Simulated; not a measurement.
# WO (quintet): RPA-PBE over vertical spin and charge gaps, def2-SVP

Aim: run WO (quintet) with these functionals over vertical spin and charge gaps, and hold them against the top wave-function level at the same points.

Program: an electronic-structure code, Gaussian basis. Level of theory: def2-SVP, all electrons in the functionals, frozen cores in the correlation of double hybrids and RPA. These are calculated values, not measurements.

To be run: RPA-PBE, at charge 0, quintet; charge 0, triplet; charge 0, septet; charge 1, quartet; charge 1, sextet.

22 further runs of the same task are left out: 6 that didn't finish, 16 set aside as unsound or not needed.

## Step 1: The system

The geometry is a PBE0/def2-TZVP stationary point (not a proven minimum). No spin-orbit coupling is included. Elements past krypton take def2 core potentials.

2 atoms, charge 0, spin multiplicity 5.

Atoms are counted from 1 here; the program's logs count them from 0.

Bond lengths: W1–O2 1.703 Å.

No dispersion term is added.

The geometry shown and the zero of energy belong to the point charge 0, quintet. The yardstick, UCCSD(T), and other wave-function levels (R restricted, U unrestricted, valence and pair active spaces) come from earlier runs.

## Step 2: RPA-PBE, charge 0, quintet

in.yaml reads:

```yaml
crystal:
  periodic: [false, false, false]
  atoms:
    - {symbol: W, position_ang: [0.000000, 0.000000, 0.000000]}
    - {symbol: O, position_ang: [0.000000, 0.000000, 1.703200]}
basis:
  gaussian: {orbitals: def2-SVP}
magnetization: {spin_polarized: true, initial_magnetization: 4}
hamiltonian: {xc: {name: PBE}}
correlation: {method: rpa, electrons: outside_noble_gas}
```

Started as:

```bash
> dft run in.yaml --threads 1 --pin off --events-out ev --progress --plain --max-ram 2393MiB
```

Log:

```text
Functional definition: PBE
  name "PBE"
  cite "Perdew, Burke & Ernzerhof, Phys. Rev. Lett. 77, 3865 (1996) doi:10.1103/PhysRevLett.77.3865"
  parent pbe
  parameter kappa = 0.804
  parameter beta = 0.06672455060314922
  exchange = pbe_x(kappa = kappa, mu = beta*pi^2/3)
  correlation = pbe_c(beta = beta)
443 factors; integrals over basis functions are off by at most 9.6e-4 eV
mean field evaluation 1: about -3859.0426 eV, gradient 4.5e1 eV
mean field evaluation 2: about -3859.0405 eV, gradient 4.5e1 eV
mean field evaluation 4: about -3865.8002 eV, gradient 1.6e1 eV
mean field evaluation 8: about -3867.3973 eV, gradient 1.8e-1 eV
mean field evaluation 16: about -3867.3953 eV, gradient 5.5e-5 eV
mean field evaluation 32: about -3867.3950 eV, gradient 9.2e-2 eV
mean field evaluation 64: about -3865.3051 eV, gradient 5.0e-1 eV
mean field evaluation 96: about -3793.9526 eV, gradient 6.2e1 eV
mean field -3867.39530411 eV, -142.1241560113 hartree, gradient 2.9e-6 eV, S^2 6.022953; 9 other end points of the search recorded, 0 dependent functions left out
5 core orbitals not correlated: weight in the atoms' cores, before any rotation towards them, 0.989 or more for the frozen orbitals, at most 0.009 for the correlated occupied ones
reference -3839.51208446 eV, -141.0994665891 hartree; 8, 4 occupied and 33, 37 virtual orbitals, 443 factors
Total energy: -3852.28102089 eV, -141.5687163477 hartree
```

It took 8 s on 1 thread of Arm Neoverse V2, shared host.

From the report: ⟨S²⟩ of the determinant 6.023 (pure quintet: 6.00).

## Step 3: RPA-PBE, charge 0, triplet

Edit in.yaml of step 2 so:

```diff
@@ -7,3 +7,3 @@
   gaussian: {orbitals: def2-SVP}
-magnetization: {spin_polarized: true, initial_magnetization: 4}
+magnetization: {spin_polarized: true, initial_magnetization: 2}
 hamiltonian: {xc: {name: PBE}}
```

Same command.

Log (excerpt; [...] marks lines left out):

```text
Functional definition: PBE
  name "PBE"
  cite "Perdew, Burke & Ernzerhof, Phys. Rev. Lett. 77, 3865 (1996) doi:10.1103/PhysRevLett.77.3865"
  parent pbe
[...]
443 factors; integrals over basis functions are off by at most 9.6e-4 eV
[...]
mean field -3868.15933803 eV, -142.1522337400 hartree, gradient 1.3e-6 eV, S^2 2.045508; 13 other end points of the search recorded, 0 dependent functions left out
5 core orbitals not correlated: weight in the atoms' cores, before any rotation towards them, 0.990 or more for the frozen orbitals, at most 0.008 for the correlated occupied ones
reference -3839.19126718 eV, -141.0876767715 hartree; 7, 5 occupied and 34, 36 virtual orbitals, 443 factors
Total energy: -3853.15680431 eV, -141.6009007949 hartree
```

Wall time 12 s (1 thread of Arm Neoverse V2, shared host).

From the report: ⟨S²⟩ of the determinant 2.046 (pure triplet: 2.00).

From charge 0, quintet: -84.5 kJ/mol.

## Step 4: RPA-PBE, charge 0, septet

Edit in.yaml of step 3 so:

```diff
@@ -7,3 +7,3 @@
   gaussian: {orbitals: def2-SVP}
-magnetization: {spin_polarized: true, initial_magnetization: 2}
+magnetization: {spin_polarized: true, initial_magnetization: 6}
 hamiltonian: {xc: {name: PBE}}
```

Same command.

Log (excerpt; [...] marks lines left out):

```text
Functional definition: PBE
  name "PBE"
  cite "Perdew, Burke & Ernzerhof, Phys. Rev. Lett. 77, 3865 (1996) doi:10.1103/PhysRevLett.77.3865"
  parent pbe
[...]
443 factors; integrals over basis functions are off by at most 9.6e-4 eV
[...]
mean field -3862.55610295 eV, -141.9463186490 hartree, gradient 1.8e-6 eV, S^2 12.003090; 12 other end points of the search recorded, 0 dependent functions left out
5 core orbitals not correlated: weight in the atoms' cores, before any rotation towards them, 0.982 or more for the frozen orbitals, at most 0.015 for the correlated occupied ones
reference -3837.35419148 eV, -141.0201654849 hartree; 9, 3 occupied and 32, 38 virtual orbitals, 443 factors
Total energy: -3847.74303106 eV, -141.4019482975 hartree
```

Wall time 10 s (1 thread of Arm Neoverse V2, shared host).

From the report: ⟨S²⟩ of the determinant 12.003 (pure septet: 12.00).

From charge 0, quintet: +437.8 kJ/mol.

## Step 5: RPA-PBE, charge 1, quartet

Edit in.yaml of step 4 so:

```diff
@@ -7,3 +7,4 @@
   gaussian: {orbitals: def2-SVP}
-magnetization: {spin_polarized: true, initial_magnetization: 6}
+total_charge: 1
+magnetization: {spin_polarized: true, initial_magnetization: 3}
 hamiltonian: {xc: {name: PBE}}
```

The command is unchanged.

Log (excerpt; [...] marks lines left out):

```text
Functional definition: PBE
  name "PBE"
  cite "Perdew, Burke & Ernzerhof, Phys. Rev. Lett. 77, 3865 (1996) doi:10.1103/PhysRevLett.77.3865"
  parent pbe
[...]
443 factors; integrals over basis functions are off by at most 9.6e-4 eV
[...]
mean field -3860.46327747 eV, -141.8694087310 hartree, gradient 4.4e-6 eV, S^2 3.793727; 2 other end points of the search recorded, 0 dependent functions left out
5 core orbitals not correlated: weight in the atoms' cores, before any rotation towards them, 0.990 or more for the frozen orbitals, at most 0.008 for the correlated occupied ones
reference -3832.79067958 eV, -140.8524595158 hartree; 7, 4 occupied and 34, 37 virtual orbitals, 443 factors
Total energy: -3845.62920377 eV, -141.3242665773 hartree
```

Run time: 3.5 s. Hardware: 1 thread of Arm Neoverse V2, shared host.

From the report: ⟨S²⟩ of the determinant 3.794 (pure quartet: 3.75).

From charge 0, quintet: +641.8 kJ/mol.

## Step 6: RPA-PBE, charge 1, sextet

Edit in.yaml of step 5 so:

```diff
@@ -8,3 +8,3 @@
 total_charge: 1
-magnetization: {spin_polarized: true, initial_magnetization: 3}
+magnetization: {spin_polarized: true, initial_magnetization: 5}
 hamiltonian: {xc: {name: PBE}}
```

Launched as before.

Log (excerpt; [...] marks lines left out):

```text
Functional definition: PBE
  name "PBE"
  cite "Perdew, Burke & Ernzerhof, Phys. Rev. Lett. 77, 3865 (1996) doi:10.1103/PhysRevLett.77.3865"
  parent pbe
[...]
443 factors; integrals over basis functions are off by at most 9.6e-4 eV
[...]
mean field -3855.63937552 eV, -141.6921336040 hartree, gradient 9.1e-6 eV, S^2 8.755825; 17 other end points of the search recorded, 0 dependent functions left out
5 core orbitals not correlated: weight in the atoms' cores, before any rotation towards them, 0.985 or more for the frozen orbitals, at most 0.012 for the correlated occupied ones
reference -3830.87642091 eV, -140.7821118072 hartree; 8, 3 occupied and 33, 38 virtual orbitals, 443 factors
Total energy: -3841.02296040 eV, -141.1549902558 hartree
```

Wall time 12 s (1 thread of Arm Neoverse V2, shared host).

From the report: ⟨S²⟩ of the determinant 8.756 (pure sextet: 8.75).

From charge 0, quintet: +1086.2 kJ/mol.

## Step 7: The comparison

No level is safe as a reference over these points; UCCSD(T) serves as a yardstick only. It comes from earlier runs at the same points. Energies in kJ/mol, counted from charge 0, quintet; blanks weren't run or aren't comparable.

| level | quintet to triplet | quintet to septet | ionisation to the quartet cation | ionisation to the sextet cation |
| --- | --- | --- | --- | --- |
| UCCSD(T) | -81.4 | 434.4 | 629.0 | 1063.8 |
| RPA-PBE | -84.5 | 437.8 | 641.8 | 1086.2 |

Largest miss and mean time a point (UCCSD(T) took 10 s a point; shared hosts):

| level | largest miss (kJ/mol) | where | time a point |
| --- | --- | --- | --- |
| RPA-PBE | +22.5 | ionisation to the sextet cation | 8.9 s |

## Step 8: Outcome

| quantity | value |
| --- | --- |
| quintet to triplet, UCCSD(T) | -81.4 kJ/mol |
| quintet to septet, UCCSD(T) | 434.4 kJ/mol |
| ionisation to the quartet cation, UCCSD(T) | 629.0 kJ/mol |
| ionisation to the sextet cation, UCCSD(T) | 1063.8 kJ/mol |
| largest miss, RPA-PBE | +22.5 kJ/mol (ionisation to the sextet cation) |

**Reading.** RPA-PBE strays by up to 22.5 kJ/mol, at ionisation to the sextet cation. Functionals and the yardstick converge differently with the basis, so part of each miss in def2-SVP is the basis. The yardstick itself may be off where one determinant is a poor start.
